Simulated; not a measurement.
# MgAu3: a listed cell, distorted in several ways, part 2 of 2

Aim: see how energy, forces, stress and gap of MgAu3 answer to random distortions, further strains and shifts, swapped elements, distortions that keep the symmetry. Nothing is relaxed unless a step says so.

DFT PBEsol, scalar-relativistic, plane waves, PAW.

### Step 8. A distortion that keeps the symmetry

The change: strain xx, yy, zz, yz, xz, xy = -0.3, -0.3, -0.3, +0.0, +0.0, +0.0 %.

File input.yaml:

```yaml
crystal:
  lattice:
    - [4.0934274978, 0.0, 0.0]
    - [0.0, 4.0934274978, 0.0]
    - [0.0, 0.0, 4.0934274978]
  atoms:
    - { symbol: Mg, position: [0.0, 0.0, 0.0] }
    - { symbol: Au, position: [0.5, 0.5, 0.0] }
    - { symbol: Au, position: [0.5, 0.0, 0.5] }
    - { symbol: Au, position: [0.0, 0.5, 0.5] }
basis:
  ecutwfc: 420
kpoints:
  mp_grid: { grid: [10, 10, 10] }
hamiltonian:
  xc: pbesol
scf:
  occupations: { method: gaussian, width: 0.1 }
output:
  forces: true
  stress: true
  eigenvalues: true
  write_density: true
  write_potential: true
  elf: true
  volumetric_format: npy
```

The run is started by

```
$ dft run input.yaml --threads 1 --pin off --max-ram 1331MiB --backend cpu --events-out ev --progress --plain --runs-dir out
```

What it wrote:

```text
Warning: RAYON_NUM_THREADS=1 ignored (pool sized by the plan → 1); use --threads N
Engine: dft, x86_64-unknown-linux-gnu
Pseudopotentials: kind: paw
Pseudopotential: Mg, paw, valence charge 10, recommended cutoff 420 eV (normal), Mg.paw
Pseudopotential: Au, paw, valence charge 19, recommended cutoff 420 eV (normal), Au.paw
Functional definition: PBEsol
  exchange = pbesol_x
  correlation = pbesol_c
Crystal: 4 atoms, lattice volume = 68.590 Å³
Basis set: ecut = 420 eV, 1357 PW (Γ), exchange–correlation on 60×60×60 points (8 copies of the dense FFT grid, shifted against one another)
Bands: 41, of which v1, the nominal top of the filled ones, is band 34 counted from 1 (33 counted from 0)
Symmetry: 48 space group operations
Space group: Pm-3m (ITA 221), of the structure as read, at distance tolerance 4.1e-5 Å
k-points: 56 of 1000
Non-local potential: Mg, projectors of the file, l = 0: 3, l = 1: 2, l = 2: 1
Non-local potential: Au, projectors of the file, l = 0: 3, l = 1: 2, l = 2: 2, l = 3: 1
PAW form: soft (Blöchl's): semilocal exchange-correlation on the pseudo side does not see the compensation charge
PAW frozen core: Mg, regenerated for the run's functional, and the local potential with it (the file was generated under x = pbe(κ = 0.804, μ = 0.2195149727645171), c = pbe(β = 0.06672455060314922))
PAW frozen core: Au, regenerated for the run's functional, and the local potential with it (the file was generated under x = pbe(κ = 0.804, μ = 0.2195149727645171), c = pbe(β = 0.06672455060314922))
PAW one-centre angular grid: Mg, 110 points (default); XC on 64 Gauss nodes
PAW one-centre angular grid: Au, 590 points (default); XC on 64 Gauss nodes
Initial density: superposition of atomic densities (neutral atoms: chi_scale 0, normalization atom), corrected by the library's trained network
Initial wavefunctions: pseudopotential atomic-orbital guess
Functional: x = pbesol(κ = 0.804, μ = 0.12345679012345678), c = pbesol(β = 0.046)
SCF iter   1: F=—  HF=-40934.951614 eV  |F-HF|=—  |Δ(HF+E_count)|=         —  Δρ=4.49e-3  dr2=1.19e-2  ethr=1.77e-3  ⟨swp⟩=6.5  Hψ=8190  notcnv=0  defer=30
preconditioner: auto → Kerker (q_TF=auto, 2.718 Å⁻¹)  [metal: Δε(μ)=0.100 eV  Ē_g=10.287 eV  σ=0.100 eV  W_gap=0.44  n_scr=26 (ndim 8)  ℏωp=26.5 eV  f_vac=0.000  D(μ)=1.27/eV (n_scr^D=6)]
SCF iter   2: F=—  HF=-40934.950993 eV  |F-HF|=—  |Δ(HF+E_count)|=   6.21e-4  Δρ=1.87e-3  dr2=1.72e-3  ethr=1.78e-5  ⟨swp⟩=2.0  Hψ=3683  notcnv=0  defer=39
SCF iter   3: F=—  HF=-40934.950484 eV  |F-HF|=—  |Δ(HF+E_count)|=   5.09e-4  Δρ=4.65e-4  dr2=9.32e-5  ethr=2.57e-6  ⟨swp⟩=2.1  Hψ=3035  notcnv=0  defer=39
SCF iter   4: F=—  HF=-40934.950441 eV  |F-HF|=—  |Δ(HF+E_count)|=   4.28e-5  Δρ=9.77e-5  dr2=1.25e-5  ethr=1.39e-7  ⟨swp⟩=2.2  Hψ=3688  notcnv=0  defer=39
SCF iter   5: F=—  HF=-40934.950437 eV  |F-HF|=—  |Δ(HF+E_count)|=   3.88e-6  Δρ=4.16e-5  dr2=1.40e-6  ethr=1.87e-8  ⟨swp⟩=2.0  Hψ=3044  notcnv=0  defer=39
SCF iter   6: F=-40934.950437 eV  HF=-40934.950437 eV  |F-HF|=6.47e-8  |Δ(HF+E_count)|=   5.44e-7  Δρ=8.96e-6  dr2=8.33e-8  ethr=1.49e-10  ⟨swp⟩=10.8  Hψ=16707  notcnv=0
SCF 1 converged in 6 iterations: F = -40934.950437 eV  dr2 = 8.33e-8
SCF converged after 6 iterations
Free energy (F): -40934.950437 eV
Harris-Foulkes:  -40934.950437 eV  (|F-HF|=6.47e-8)
Internal energy: -40934.944275 eV  (E = F + TS)
E sigma→0 (E₀):  -40934.947356 eV
Entropy (-TS):   -0.006162 eV (-1.540 meV/atom)
Fermi energy:    17.468518 eV
--- Per-component energies (eV) ---
  E_band       = -1061.516073
  E_kinetic    = 1890.282043
  E_local      = -7049.220254  (includes V_loc(G=0)·N_el)
  E_nonlocal   = 325.353679
  E_hartree    = 2875.559793
  E_xc         = -710.108880
  E_vxc        = -863.247792  (∫ρ·V_xc dr)
  E_paw        = -28976.833893  (= ΣΔE_a)
  E_vpaw       = -1115.791199  (= ΣTr[D̂ρ^β])
  E_aug_tail   = 0.004251  (compensation charges beyond the density's cutoff)
  E_ewald      = -9290.968314
  E_core_change = 0.987300  (= ΣΔE_core)
  E_smearing   = -0.006162  (= −TS)
  E_closure    = 0.000000  (closes the sum)
  Σ components = -40934.950437   (vs F -40934.950437, Δ=0.00e0)
--- Forces (eV/Å), atoms counted from 1 ---
  atom   1  Mg    -0.00000000     0.00000000     0.00000000
  atom   2  Au    -0.00000000    -0.00000000     0.00000000
  atom   3  Au    -0.00000000    -0.00000000    -0.00000000
  atom   4  Au     0.00000000    -0.00000000    -0.00000000
  max |Σ_I F_I| component: 5.32e-29 eV/Å
--- Stress (GPa, compression-positive) ---
       -1.696929      -0.000000       0.000000
        0.000000      -1.696929      -0.000000
        0.000000       0.000000      -1.696929
  P = ⅓ Tr σ = -1.6969 GPa (-16.969 kbar)
--- Band table (eV; the first three rows and the last of 56) ---
  k-point 0: bands = ["-88.4426", "-88.4313", "-88.4313", "-58.0433", "-39.8989", "-39.8989", "-39.8989", "-39.8278", "-39.8278", "-39.8278", "-39.7479", "-39.7479", "-39.7479", "-24.9878", "-24.9878", "-24.9878", "7.7530", "10.2956", "11.0228", "11.0228", "11.0228", "11.1134", "11.1134", "13.4079", "13.4079", "13.4079", "14.4152", "14.4152", "15.0624", "15.4630", "15.4630", "15.4630", "17.9347", "17.9347", "17.9347", "21.6047", "21.6047", "24.2178", "26.4713", "26.4713", "26.4713"]
  k-point 1: bands = ["-88.4423", "-88.4315", "-88.4313", "-58.0433", "-39.8970", "-39.8970", "-39.8957", "-39.8283", "-39.8283", "-39.8279", "-39.7513", "-39.7494", "-39.7494", "-24.9879", "-24.9878", "-24.9878", "7.8626", "10.3587", "11.0480", "11.0746", "11.0746", "11.1155", "11.1956", "13.3712", "13.3775", "13.3775", "14.3351", "14.4165", "14.9905", "15.1955", "15.1955", "15.4632", "17.2083", "18.2722", "18.2722", "21.6149", "22.1193", "24.4709", "26.4199", "26.4199", "26.4280"]
  k-point 2: bands = ["-88.4416", "-88.4322", "-88.4313", "-58.0433", "-39.8915", "-39.8915", "-39.8865", "-39.8298", "-39.8298", "-39.8281", "-39.7612", "-39.7534", "-39.7534", "-24.9883", "-24.9879", "-24.9879", "8.1839", "10.5357", "11.1127", "11.1179", "11.2271", "11.2271", "11.4323", "13.2713", "13.2881", "13.2881", "14.1067", "14.4111", "14.6481", "14.6481", "14.7872", "15.4637", "15.8586", "19.0402", "19.0402", "21.6504", "22.5038", "25.4979", "25.6017", "25.7699", "25.7699"]
  k-point 55: bands = ["-88.4350", "-88.4350", "-88.4350", "-58.0432", "-39.9205", "-39.8985", "-39.8985", "-39.8985", "-39.7779", "-39.7779", "-39.7779", "-39.7405", "-39.7405", "-24.9884", "-24.9884", "-24.9884", "10.3900", "10.5163", "10.5163", "10.5163", "12.3817", "12.3817", "12.3817", "13.4230", "13.4230", "13.4230", "13.8376", "13.8376", "15.1282", "15.1282", "15.1282", "15.9148", "15.9148", "15.9148", "16.2271", "19.0126", "19.0126", "19.0126", "21.7264", "31.4763", "31.5720"]
```

Run time: 18 s. Hardware: 1 thread of an x86-64 CPU, shared host; peak memory 0.41 GiB.

Density in a lattice plane of the grid's cell (edges 4.09 and 4.09 Å, at 0.000 of the third edge), which holds Mg and Au.

Values in e/Å³, 12 rows by 12 columns:
```
13.42  5.42  0.49  0.12  0.12  0.12  0.12  0.12  0.12  0.12  0.49  5.42
 1.14  0.49  0.15  0.14  0.17  0.22  0.24  0.22  0.17  0.14  0.15  0.49
 0.12  0.12  0.14  0.21  0.36  0.64  0.80  0.64  0.36  0.21  0.14  0.12
 0.10  0.12  0.17  0.36  0.95  2.87  4.00  2.87  0.95  0.36  0.17  0.12
 0.09  0.12  0.22  0.64  2.87  7.71 10.35  7.71  2.87  0.64  0.22  0.12
 0.12  0.12  0.24  0.80  4.00 10.35 14.12 10.35  4.00  0.80  0.24  0.12
 0.09  0.12  0.22  0.64  2.87  7.71 10.35  7.71  2.87  0.64  0.22  0.12
 0.10  0.12  0.17  0.36  0.95  2.87  4.00  2.87  0.95  0.36  0.17  0.12
 0.12  0.12  0.14  0.21  0.36  0.64  0.80  0.64  0.36  0.21  0.14  0.12
 1.14  0.49  0.15  0.14  0.17  0.22  0.24  0.22  0.17  0.14  0.15  0.49
13.42  5.42  0.49  0.12  0.12  0.12  0.12  0.12  0.12  0.12  0.49  5.42
31.41 13.42  1.14  0.12  0.10  0.09  0.12  0.09  0.10  0.12  1.14 13.42
```
Columns run along the first of these edges and rows up along the second, over one cell in 12 and 12 even steps from the bottom left corner. Atoms in the plane (fractional): Mg at (0.00, 0.00), Au at (0.50, 0.50).

ELF in the same plane.

Ten even steps from '0' (0.05) to '9' (0.76):
```
334420012211111221002443
554300012222222221000345
432000123222222232100023
000001233333333333210000
000123333334443333332100
111233334455555443333211
122233345566766554333222
122223346677877664332222
112223456788988765432221
112223456789998765432221
112223456788988765432221
122223346677877664332222
122233345566766554333222
111233334455555443333211
000123333334443333332100
000001233333333333210000
432000123222222232100023
554300012222222221000345
334420012211111221002443
124420001111111110002442
```
Columns run along the first of these edges and rows up along the second, over one cell in 24 and 20 even steps from the bottom left corner. Atoms in the plane (fractional): Mg at (0.00, 0.00), Au at (0.50, 0.50).

Both are smooth fields of the valence electrons: close to the nuclei they are not physical.

### Step 9. Summary of results

The summary covers parts 1 to 2.

| step | case | energy (meV/atom) | pressure (GPa) | largest force (eV/Å) | gap on the mesh (eV) |
| --- | --- | --- | --- | --- | --- |
| 2 | a distortion of lower symmetry | +0.0 | -2.4 | 1.88 | 0.00 |
| 4 | one element swapped, cell strained: Mg → Be | n/a | -12.6 | 0.00 | 0.00 |
| 6 | a random distortion, cell strained | timeout |  |  |  |
| 7 | a distortion that keeps the symmetry | -113.2* | 10.3 | 0.00 | 0.00 |
| 8 | a distortion that keeps the symmetry | -143.5* | -1.7 | 0.00 | 0.00 |

Energies are counted from step 2, with the smearing taken to zero; a star marks another k mesh, which can shift energies by itself, so starred rows don't rank against the others. Other atoms or functionals have another zero of energy (n/a). A gap of 0.00 means none on the mesh at this level.

**Reading.** Among the distorted cells of the listed formula and level the largest force, 1.88 eV/Å, comes in step 2, shared by 3 atoms. The distorted cells of the listed formula and level show no gap on the mesh. Spin-orbit coupling is left out for Au.
